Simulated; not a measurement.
# N on a two-dimensional sheet of PtS₂: a line through an energy map

One line of a two-coordinate grid on N on a two-dimensional sheet of PtS₂ (3 atoms of substrate and one adsorbate in a 1 × 1 cell): height of N4 above the plane of S3 is varied, at position of N4 along the long diagonal of the hexagonal surface cell, from above S3 = 0.00 Å.

The COD entry's cell or inner coordinates are ideal or old and differ from later refinements, so a difference from it is no clean test against experiment.

Method: DFT PBE+D3(BJ), scalar-relativistic, plane waves, PAW.

27 further runs of the same task are left out: 27 set aside as unsound or not needed.

### Step 1. The system as given

Symmetry: P3m1, No. 156, trigonal system. The conventional cell has a = 3.541 Å, b = 3.541 Å, c = 19.484 Å, α = 90.00°, β = 90.00°, γ = 120.00°. Around S (site symmetry 3m) lie 3 Pt at 2.39 Å. Pt (site symmetry 3m) has 6 S at 2.39 Å as nearest neighbours. S (site symmetry 3m) has 1 N at 1.36 Å as nearest neighbours. Around N (site symmetry 3m) lie 1 S at 1.36 Å.

As a file:

```cif
data_structure
_symmetry_space_group_name_H-M 'P3m1'
_symmetry_Int_Tables_number 156
_cell_length_a 3.5414
_cell_length_b 3.5414
_cell_length_c 19.4836
_cell_angle_alpha 90.000
_cell_angle_beta 90.000
_cell_angle_gamma 120.000
_cell_volume 211.62
loop_
_atom_site_label
_atom_site_type_symbol
_atom_site_symmetry_multiplicity
_atom_site_Wyckoff_symbol
_atom_site_fract_x
_atom_site_fract_y
_atom_site_fract_z
_atom_site_occupancy
S1 S 1 c 0.66667 0.33333 0.20530 1
Pt1 Pt 1 a 0.00000 0.00000 0.26904 1
S2 S 1 b 0.33333 0.66667 0.33277 1
N1 N 1 b 0.33333 0.66667 0.40257 1
```

This is the geometry of the first run shown, built on a cell relaxed beforehand with the same method.

### Step 2. Plan of the line

Atoms count from 1 in the order of the input.

N is moved along a line over the surface and along the normal, above a rigid substrate.

First coordinate, position of N4 along the long diagonal of the hexagonal surface cell, from above S3: 9 values from 0.00 to 5.45 Å, periodic. Second coordinate, height of N4 above the plane of S3: 8 values from −0.30 to 3.51 Å.

Nothing else is relaxed. Points are written as (first, second).

### Step 3. The run at (0.00 Å, 1.36 Å)

The cell repeats along c, and a dipole correction in the vacuum removes the field between the copies.

The input, input.yaml:

```yaml
crystal:
  lattice:
    - [3.5414392908, 0.0, 0.0]
    - [-1.7707196454, 3.0669763918, 0.0]
    - [0.0, 0.0, 19.4835763951]
  atoms:
    - { symbol: S, position: [0.6666666667, 0.3333333333, 0.2053011172] }
    - { symbol: Pt, position: [0.0, 0.0, 0.2690362432] }
    - { symbol: S, position: [0.3333333333, 0.6666666667, 0.3327713693] }
    - { symbol: "N", position: [0.3333333333, 0.6666666667, 0.4025737491], spin: 3.0 }
basis:
  ecutwfc: 420
kpoints:
  mp_grid: { grid: [9, 9, 1] }
hamiltonian:
  xc: pbe
  dispersion: d3bj
scf:
  occupations: { method: gaussian, width: 0.05 }
output:
  forces: true
  eigenvalues: true
  populations: true
magnetization:
  spin_polarized: true
efield:
  axis: 3
  dipole_correction: true
  ramp_width: 0.04
```

On the command line:

```bash
$ dft run input.yaml --threads 1 --pin off --max-ram 3072MiB --backend cpu --events-out ev --progress --plain --runs-dir out
```

Output (excerpt; [...] marks lines left out):

```text
Warning: RAYON_NUM_THREADS=1 ignored (pool sized by the plan → 1); use --threads N
[...]
Pseudopotentials: kind: paw
Pseudopotential: S, paw, valence charge 6, recommended cutoff 420 eV (normal), S.paw
Pseudopotential: Pt, paw, valence charge 18, recommended cutoff 420 eV (normal), Pt.paw
Pseudopotential: N, paw, valence charge 5, recommended cutoff 420 eV (normal), N.paw
Functional definition: PBE
[...]
Crystal: 4 atoms, lattice volume = 211.621 Å³
Basis set: ecut = 420 eV, 4091 PW (Γ), exchange–correlation on 48×48×270 points (8 copies of the dense FFT grid, shifted against one another)
Bands: 23, of which v1, the nominal top of the filled ones, is band 18 counted from 1 (17 counted from 0)
Symmetry: 6 space group operations
[...]
Dipole field:    D = -0.139515 V/Å  (p = -0.163162 e·Å, saw-weighted, corrected)
Work function:   Φ+ = 8.4958 eV   Φ− = 5.7775 eV
Levels:          The Fermi level and band energies are counted from a zero that moves with the ramp; work functions are not
[...]
--- Forces (eV/Å), atoms counted from 1 ---
  atom   1  S      0.00000000     0.00000000    -0.43593273
  atom   2  Pt     0.00000000     0.00000000    -0.48957097
  atom   3  S     -0.00000000     0.00000000   -10.20251301
  atom   4  N     -0.00000000     0.00000000    11.12802832
[...]
--- Band table (eV; the first three rows and the last of 24) ---
[... band rows left out ...]
[...]
--- Löwdin populations: 4 sites ---
  site symbol       q [e]    m [muB]
     0      S      6.2838     0.0857
     1     Pt     17.5473     0.0376
     2      S      5.1608     0.0017
     3      N      5.5115     0.1659
  spilling = 0.014185 (of n_electrons = 35.000000)
```

Run time: 10 s. Hardware: 1 thread of Intel Xeon 6975P-C (Granite Rapids), shared host; peak memory 0.5 GiB.

This gives work function 8.50 eV (top face), 5.78 eV (bottom face); dipole along +c -0.163 e·Å per cell.

### Step 4. The run at (0.00 Å, 1.91 Å)

Changes to input.yaml since step 3:

```diff
@@ -9,3 +9,3 @@
     - { symbol: S, position: [0.3333333333, 0.6666666667, 0.3327713693] }
-    - { symbol: "N", position: [0.3333333333, 0.6666666667, 0.4025737491], spin: 3.0 }
+    - { symbol: "N", position: [0.3333333333, 0.6666666667, 0.4308026527], spin: 3.0 }
 basis:
```

On the command line:

```bash
$ dft run input.yaml --threads 1 --pin off --max-ram 3072MiB --backend cpu --events-out ev --progress --plain --runs-dir out
```

Output:

```text
Warning: RAYON_NUM_THREADS=1 ignored (pool sized by the plan → 1); use --threads N
Engine: dft, x86_64-unknown-linux-gnu
[... 5 set-up lines as earlier in the session ...]
  parameter kappa = 0.804
  parameter beta = 0.06672455060314922
  exchange = pbe_x(kappa = kappa, mu = beta*pi^2/3)
  correlation = pbe_c(beta = beta)
Crystal: 4 atoms, lattice volume = 211.621 Å³
Basis set: ecut = 420 eV, 4091 PW (Γ), exchange–correlation on 48×48×270 points (8 copies of the dense FFT grid, shifted against one another)
Bands: 23, of which v1, the nominal top of the filled ones, is band 18 counted from 1 (17 counted from 0)
[... 1 set-up line as earlier in the session ...]
k-points: 12 of 81 (time reversal used)
Non-local potential: S, projectors of the file, l = 0: 2, l = 1: 2, l = 2: 2
Non-local potential: Pt, projectors of the file, l = 0: 3, l = 1: 2, l = 2: 2, l = 3: 1
Non-local potential: N, projectors of the file, l = 0: 2, l = 1: 2, l = 2: 1
PAW form: soft (Blöchl's): semilocal exchange-correlation on the pseudo side does not see the compensation charge
PAW one-centre angular grid: S, 110 points (default); XC on 64 Gauss nodes
PAW one-centre angular grid: Pt, 590 points (default); XC on 64 Gauss nodes
PAW one-centre angular grid: N, 110 points (default); XC on 64 Gauss nodes
Initial density: superposition of atomic densities (neutral atoms: chi_scale 0, normalization atom)
Starting moments: Σ|m| = 3 μB on 1 of 4 sites
Initial wavefunctions: pseudopotential atomic-orbital guess
Functional: x = pbe(κ = 0.804, μ = 0.2195149727645171), c = pbe(β = 0.06672455060314922)
SCF iter   1: F=—  HF=-14710.134840 eV  |F-HF|=—  |Δ(HF+E_count)|=         —  Δρ=4.55e-2 (↑3.57e-2 ↓4.55e-2)  dr2=1.15e1  dr2_m=1.60e0  M=1.000 μB ∫|m|=1.250 μB  β_m=0.45  ethr=3.10e-3  p=-0.000 e·Å  D=-2.41e-6 V/Å  ΔV_dip=0.00 eV  dr2_dipole=4.96e-1  V_vac-E_F(+/−)=4.79/4.79 eV  ⟨swp⟩=8.1  Hψ=3106  notcnv=0
Mixer restart at iter 1: flushing history
efield: sawtooth ramp at fractional position 0.7981 (placed from the atoms, in the widest stretch of the axis that holds none; the zero of the levels goes with the place), width 0.0400; the density the first Hamiltonian is built on has a dipole p = -0.000 e·Å; the dipole correction subtracts the counter field D = -2.41e-6 V/Å, which shifts the + side's vacuum level by +0.00 eV against the − side's; the planar-averaged density in the ramp window peaks in size at 1.7e-6 e/Å³
preconditioner: auto → none  [insulator: Δε(μ)=0.056 eV  Ē_g=9.293 eV  σ=0.050 eV  W_gap=0.57  n_scr=12 (ndim 8)  ℏωp=13.3 eV  f_vac=0.623  D(μ)=1.99/eV (n_scr^D=8)  ε∞_Penn≈3.0]
SCF iter   2: F=—  HF=-14710.665921 eV  |F-HF|=—  |Δ(HF+E_count)|=   5.31e-1  Δρ=3.33e-2 (↑3.33e-2 ↓1.91e-2)  dr2=2.70e1  dr2_m=2.92e-1  M=1.496 μB ∫|m|=1.750 μB  β_m=0.54  ethr=3.10e-3  p=-0.323 e·Å  D=-2.76e-1 V/Å  ΔV_dip=5.38 eV  dr2_dipole=6.22e0  V_vac-E_F(+/−)=10.36/4.98 eV  ⟨swp⟩=4.4  Hψ=1638  notcnv=0  defer=26  κ⁻¹=1.0e0(r=1)
density mixer auto → broyden: gapped, with few screened modes (density of states about μ 1.10 of a free-electron gas's, 12 screened modes)
SCF iter   3: F=—  HF=-14709.894087 eV  |F-HF|=—  |Δ(HF+E_count)|=   7.72e-1  Δρ=2.52e-2 (↑1.67e-2 ↓2.52e-2)  dr2=1.13e1  dr2_m=4.75e-1  M=1.000 μB ∫|m|=1.145 μB  β_m=0.61  ethr=3.10e-3  p=0.098 e·Å  D=8.35e-2 V/Å  ΔV_dip=-1.63 eV  dr2_dipole=3.54e0  V_vac-E_F(+/−)=5.58/7.21 eV  ⟨swp⟩=4.7  Hψ=1362  notcnv=0  defer=21  κ⁻¹=6.5e-2(r=2)
SCF iter   4: F=—  HF=-14709.064269 eV  |F-HF|=—  |Δ(HF+E_count)|=   8.30e-1  Δρ=1.26e-2 (↑1.26e-2 ↓1.26e-2)  dr2=2.84e-1  dr2_m=1.74e-1  M=1.000 μB ∫|m|=1.252 μB  β_m=1.00  ethr=3.10e-3  p=-0.092 e·Å  D=-7.87e-2 V/Å  ΔV_dip=1.53 eV  dr2_dipole=9.25e-3  V_vac-E_F(+/−)=6.70/5.17 eV  ⟨swp⟩=3.1  Hψ=1093  notcnv=0  defer=28  κ⁻¹=1.4e-3(r=3)
SCF iter   5: F=—  HF=-14708.793962 eV  |F-HF|=—  |Δ(HF+E_count)|=   2.70e-1  Δρ=3.99e-3 (↑3.99e-3 ↓3.84e-3)  dr2=4.57e-2  dr2_m=5.93e-4  M=1.000 μB ∫|m|=1.246 μB  β_m=1.00  ethr=8.10e-4  p=-0.118 e·Å  D=-1.01e-1 V/Å  ΔV_dip=1.97 eV  dr2_dipole=4.98e-4  V_vac-E_F(+/−)=7.13/5.16 eV  ⟨swp⟩=2.5  Hψ=1052  notcnv=0  defer=27  κ⁻¹=7.1e-4(r=4)
SCF iter   6: F=—  HF=-14708.698866 eV  |F-HF|=—  |Δ(HF+E_count)|=   9.51e-2  Δρ=2.59e-3 (↑2.56e-3 ↓2.59e-3)  dr2=1.49e-2  dr2_m=3.27e-3  M=1.000 μB ∫|m|=1.326 μB  β_m=1.00  ethr=1.31e-4  p=-0.119 e·Å  D=-1.02e-1 V/Å  ΔV_dip=1.98 eV  dr2_dipole=1.31e-3  V_vac-E_F(+/−)=7.04/5.06 eV  ⟨swp⟩=2.0  Hψ=668  notcnv=0  defer=27  κ⁻¹=5.1e-5(r=5)
SCF iter   7: F=—  HF=-14708.676806 eV  |F-HF|=—  |Δ(HF+E_count)|=   2.21e-2  Δρ=1.74e-3 (↑1.74e-3 ↓1.31e-3)  dr2=3.73e-3  dr2_m=2.38e-3  M=1.002 μB ∫|m|=1.463 μB  β_m=1.00  ethr=4.24e-5  p=-0.109 e·Å  D=-9.30e-2 V/Å  ΔV_dip=1.81 eV  dr2_dipole=1.58e-4  V_vac-E_F(+/−)=6.84/5.02 eV  ⟨swp⟩=2.0  Hψ=934  notcnv=0  defer=27  κ⁻¹=4.5e-6(r=6)
SCF iter   8: F=—  HF=-14708.680989 eV  |F-HF|=—  |Δ(HF+E_count)|=   4.18e-3  Δρ=3.94e-4 (↑3.89e-4 ↓3.94e-4)  dr2=4.74e-4  dr2_m=1.57e-4  M=1.008 μB ∫|m|=1.597 μB  β_m=1.00  ethr=1.06e-5  p=-0.103 e·Å  D=-8.81e-2 V/Å  ΔV_dip=1.72 eV  dr2_dipole=1.23e-7  V_vac-E_F(+/−)=6.72/5.01 eV  ⟨swp⟩=2.1  Hψ=967  notcnv=0  defer=27  κ⁻¹=1.1e-6(r=7)
SCF iter   9: F=—  HF=-14708.679840 eV  |F-HF|=—  |Δ(HF+E_count)|=   1.15e-3  Δρ=2.87e-4 (↑1.58e-4 ↓2.87e-4)  dr2=4.10e-4  dr2_m=5.42e-5  M=1.005 μB ∫|m|=1.567 μB  β_m=1.00  ethr=1.35e-6  p=-0.103 e·Å  D=-8.83e-2 V/Å  ΔV_dip=1.72 eV  dr2_dipole=7.72e-5  V_vac-E_F(+/−)=6.73/5.01 eV  ⟨swp⟩=2.2  Hψ=896  notcnv=0  defer=26  κ⁻¹=4.5e-7(r=8)
SCF iter  10: F=—  HF=-14708.679698 eV  |F-HF|=—  |Δ(HF+E_count)|=         —  Δρ=6.60e-5 (↑5.56e-5 ↓6.60e-5)  dr2=5.52e-5  dr2_m=2.05e-6  M=1.003 μB ∫|m|=1.551 μB  β_m=1.00  ethr=1.17e-6  p=-0.105 e·Å  D=-8.97e-2 V/Å  ΔV_dip=1.75 eV  dr2_dipole=1.58e-5  V_vac-E_F(+/−)=6.77/5.02 eV  ⟨swp⟩=2.1  Hψ=849  notcnv=0  defer=26  κ⁻¹=4.5e-7(r=8)
SCF iter  11: F=—  HF=-14708.679639 eV  |F-HF|=—  |Δ(HF+E_count)|=   5.95e-5  Δρ=4.89e-5 (↑3.59e-5 ↓4.89e-5)  dr2=1.49e-5  dr2_m=2.40e-6  M=1.003 μB ∫|m|=1.550 μB  β_m=1.00  ethr=1.58e-7  p=-0.105 e·Å  D=-9.01e-2 V/Å  ΔV_dip=1.76 eV  dr2_dipole=4.46e-6  V_vac-E_F(+/−)=6.78/5.02 eV  ⟨swp⟩=1.4  Hψ=569  notcnv=0  defer=26  κ⁻¹=2.0e-8(r=8)
SCF iter  12: F=—  HF=-14708.679591 eV  |F-HF|=—  |Δ(HF+E_count)|=   4.80e-5  Δρ=2.50e-5 (↑2.01e-5 ↓2.50e-5)  dr2=1.91e-6  dr2_m=8.23e-7  M=1.003 μB ∫|m|=1.546 μB  β_m=1.00  ethr=4.27e-8  p=-0.106 e·Å  D=-9.06e-2 V/Å  ΔV_dip=1.76 eV  dr2_dipole=5.24e-7  V_vac-E_F(+/−)=6.79/5.02 eV  ⟨swp⟩=2.0  Hψ=875  notcnv=0  defer=26  κ⁻¹=1.4e-8(r=8)
SCF iter  13: F=—  HF=-14708.679586 eV  |F-HF|=—  |Δ(HF+E_count)|=   5.05e-6  Δρ=7.67e-6 (↑5.32e-6 ↓7.67e-6)  dr2=3.05e-7  dr2_m=4.51e-8  M=1.003 μB ∫|m|=1.544 μB  β_m=1.00  ethr=5.46e-9  p=-0.106 e·Å  D=-9.08e-2 V/Å  ΔV_dip=1.77 eV  dr2_dipole=6.84e-8  V_vac-E_F(+/−)=6.79/5.02 eV  ⟨swp⟩=2.0  Hψ=879  notcnv=0  defer=26  κ⁻¹=2.6e-7(r=8)
SCF iter  14: F=—  HF=-14708.679586 eV  |F-HF|=—  |Δ(HF+E_count)|=   3.65e-8  Δρ=2.32e-6 (↑1.98e-6 ↓2.32e-6)  dr2=2.04e-8  dr2_m=9.65e-10  M=1.003 μB ∫|m|=1.543 μB  β_m=1.00  ethr=8.71e-10  p=-0.106 e·Å  D=-9.08e-2 V/Å  ΔV_dip=1.77 eV  dr2_dipole=9.89e-10  V_vac-E_F(+/−)=6.79/5.02 eV  ⟨swp⟩=2.0  Hψ=876  notcnv=0  defer=26  κ⁻¹=2.9e-7(r=8)
SCF iter  15: F=-14708.679586 eV  HF=-14708.679586 eV  |F-HF|=9.08e-10  |Δ(HF+E_count)|=   5.84e-8  Δρ=1.30e-6 (↑8.92e-7 ↓1.30e-6)  dr2=1.30e-8  dr2_m=3.41e-10  M=1.003 μB ∫|m|=1.543 μB  ethr=5.83e-11  p=-0.106 e·Å  D=-9.08e-2 V/Å  ΔV_dip=1.77 eV  dr2_dipole=1.06e-9  V_vac-E_F(+/−)=6.79/5.02 eV  ⟨swp⟩=12.5  Hψ=2736  notcnv=0
SCF 1 converged in 15 iterations: F = -14708.679586 eV  dr2 = 1.30e-8
this state was not tested for a lower state beside it, because the mixer in use, unlike msr1, does not test its closes by its own steps (another_mixer; see scf.mixing.algorithm and scf.lower_state_search)
SCF converged after 15 iterations
Magnetization: 1.0028 μB (18.0014 up, 16.9986 down)
Absolute magnetization: 1.5434 μB (∫|ρ↑−ρ↓|, with the PAW one-centre terms)
Spin contamination: 0.2175 ħ² per cell (⟨S²⟩ above its minimum at these occupations)
Per-site moments (μB) at R_I (Å): [(-0.0009882584809915898, 0.986783750303802), (-0.12097368050133003, 0.986783750303802), (-0.05152521998938631, 0.7878749996838592), (0.9056233509257035, 0.7878749996838592)]
Free energy (F): -14708.679586 eV
Harris-Foulkes:  -14708.679586 eV  (|F-HF|=9.08e-10)
Internal energy: -14708.676029 eV  (E = F + TS)
E sigma→0 (E₀):  -14708.677807 eV
Entropy (-TS):   -0.003557 eV (-0.889 meV/atom)
Fermi energy:    -0.945196 eV
Dipole field:    D = -0.090780 V/Å  (p = -0.106166 e·Å, saw-weighted, corrected)
Work function:   Φ+ = 6.7903 eV   Φ− = 5.0216 eV
Levels:          The Fermi level and band energies are counted from a zero that moves with the ramp; work functions are not
--- Per-component energies (eV) ---
  E_band       = -729.468839
  E_kinetic    = 969.044459
  E_local      = -21819.354742  (includes V_loc(G=0)·N_el)
  E_nonlocal   = 303.052837
  E_hartree    = 10341.758589
  E_xc         = -512.011899
  E_vxc        = -548.554353  (∫ρ·V_xc dr)
  E_paw        = -10779.883105  (= ΣΔE_a)
  E_vpaw       = -315.570201  (= ΣTr[D̂ρ^β])
  E_aug_tail   = 0.000270  (compensation charges beyond the density's cutoff)
  E_efield     = 0.004819  (sawtooth field / dipole correction)
  E_vefield    = -1.594083  (∫n·V_field dr)
  E_ewald      = 6789.698780
  E_disp       = -0.986034  (pairwise vdW)
  E_smearing   = -0.003557  (= −TS)
  E_closure    = -0.000000  (closes the sum)
  Σ components = -14708.679586   (vs F -14708.679586, Δ=0.00e0)
--- Forces (eV/Å), atoms counted from 1 ---
  atom   1  S      0.00000000     0.00000000    -0.39768065
  atom   2  Pt     0.00000000     0.00000000     0.79972525
  atom   3  S      0.00000000     0.00000000     3.80828334
  atom   4  N     -0.00000000     0.00000000    -4.21030455
  max |Σ_I F_I| component: 2.34e-5 eV/Å
--- Band table (eV; the first three rows and the last of 24) ---
  k-point 0 ↑: bands = ["-100.7857", "-55.0061", "-55.0061", "-54.9720", "-17.4429", "-15.5542", "-13.3132", "-8.0426", "-8.0426", "-7.6986", "-5.2820", "-5.2820", "-4.6758", "-3.4178", "-3.4178", "-3.1661", "-1.7812", "-1.7812", "0.7524", "0.9735", "0.9735", "3.2096", "4.2710"]
  k-point 1 ↑: bands = ["-100.7856", "-55.0088", "-55.0068", "-54.9717", "-17.3494", "-15.4792", "-13.3443", "-8.0263", "-7.9483", "-7.5787", "-5.5830", "-5.4320", "-4.7488", "-3.6914", "-3.3373", "-2.9626", "-1.9664", "-1.7965", "0.3314", "0.7901", "1.0985", "3.5562", "4.5840"]
  k-point 2 ↑: bands = ["-100.7855", "-55.0155", "-55.0085", "-54.9708", "-17.1180", "-15.2581", "-13.4085", "-7.9536", "-7.7252", "-7.2948", "-6.4263", "-5.6387", "-4.9089", "-3.8218", "-3.3260", "-3.1350", "-2.1635", "-1.9176", "-0.4701", "0.5686", "1.5030", "4.1540", "4.3393"]
  k-point 11 ↓: bands = ["-100.8661", "-55.1158", "-55.1157", "-55.0749", "-16.1887", "-14.5361", "-12.2475", "-8.0222", "-7.9326", "-7.6245", "-6.0976", "-5.8985", "-5.0815", "-4.9284", "-3.7711", "-3.2574", "-1.6105", "-0.8584", "-0.7128", "0.6047", "2.1172", "4.6329", "7.0618"]
--- Löwdin populations: 4 sites ---
  site symbol       q [e]    m [muB]
     0      S      6.2524    -0.0170
     1     Pt     17.3939    -0.1139
     2      S      5.7708    -0.1380
     3      N      5.2698     1.2684
  spilling = 0.008947 (of n_electrons = 35.000000)
```

It took 10 s on 1 thread of Intel Xeon 6975P-C (Granite Rapids), shared host; peak memory 0.49 GiB.

From the log: work function 6.79 eV (top face), 5.02 eV (bottom face); dipole along +c -0.106 e·Å per cell.

### Step 5. Point (0.00 Å, 2.31 Å)

Changes to input.yaml since step 4:

```diff
@@ -9,3 +9,3 @@
     - { symbol: S, position: [0.3333333333, 0.6666666667, 0.3327713693] }
-    - { symbol: "N", position: [0.3333333333, 0.6666666667, 0.4308026527], spin: 3.0 }
+    - { symbol: "N", position: [0.3333333333, 0.6666666667, 0.4513327644], spin: 3.0 }
 basis:
```

On the command line:

```bash
$ dft run input.yaml --threads 1 --pin off --max-ram 3072MiB --backend cpu --events-out ev --progress --plain --runs-dir out
```

Output (excerpt; [...] marks lines left out):

```text
Warning: RAYON_NUM_THREADS=1 ignored (pool sized by the plan → 1); use --threads N
[...]
[... 5 set-up lines as earlier in the session ...]
[...]
Crystal: 4 atoms, lattice volume = 211.621 Å³
[...]
  atom   2  Pt    -0.00000000     0.00000000    -0.01447824
  atom   3  S      0.00000000     0.00000000    -0.13429988
  atom   4  N     -0.00000000     0.00000000     0.26900619
[...]
--- Band table (eV; the first three rows and the last of 24) ---
[... band rows left out ...]
[...]
--- Löwdin populations: 4 sites ---
  site symbol       q [e]    m [muB]
     0      S      6.2323     0.1598
     1     Pt     17.3395     0.1243
     2      S      6.0818     0.0379
     3      N      5.0987     2.6586
  spilling = 0.007079 (of n_electrons = 35.000000)
```

Run time: 17 s. Hardware: 1 thread of Intel Xeon 6975P-C (Granite Rapids), shared host; peak memory 0.51 GiB.

From the log: gap on the mesh 0.18 eV (a mesh can miss band crossings, so it may be none); dipole along +c -0.057 e·Å per cell.

### Step 6. The run at (0.00 Å, 2.81 Å)

Changes to input.yaml since step 5:

```diff
@@ -9,3 +9,3 @@
     - { symbol: S, position: [0.3333333333, 0.6666666667, 0.3327713693] }
-    - { symbol: "N", position: [0.3333333333, 0.6666666667, 0.4513327644], spin: 3.0 }
+    - { symbol: "N", position: [0.3333333333, 0.6666666667, 0.4769954041], spin: 3.0 }
 basis:
```

On the command line:

```bash
$ dft run input.yaml --threads 1 --pin off --max-ram 3072MiB --backend cpu --events-out ev --progress --plain --runs-dir out
```

Output (excerpt; [...] marks lines left out):

```text
Warning: RAYON_NUM_THREADS=1 ignored (pool sized by the plan → 1); use --threads N
[...]
[... 5 set-up lines as earlier in the session ...]
[...]
Crystal: 4 atoms, lattice volume = 211.621 Å³
[...]
  atom   2  Pt     0.00000000     0.00000000     0.04024912
  atom   3  S      0.00000000     0.00000000    -0.10085480
  atom   4  N      0.00000000     0.00000000     0.07547737
[...]
--- Band table (eV; the first three rows and the last of 24) ---
[... band rows left out ...]
[...]
--- Löwdin populations: 4 sites ---
  site symbol       q [e]    m [muB]
     0      S      6.2298     0.0371
     1     Pt     17.3170     0.0264
     2      S      6.1744     0.0199
     3      N      5.0427     2.9130
  spilling = 0.006750 (of n_electrons = 35.000000)
```

It took 8.3 s on 1 thread of Intel Xeon 6975P-C (Granite Rapids), shared host; peak memory 0.48 GiB.

From the log: gap on the mesh 1.35 eV; ionisation potential 6.73 eV (top face), 5.98 eV (bottom face); electron affinity 5.37 eV (top face), 4.63 eV (bottom face); dipole along +c -0.045 e·Å per cell.

[end of part 1 of 3]
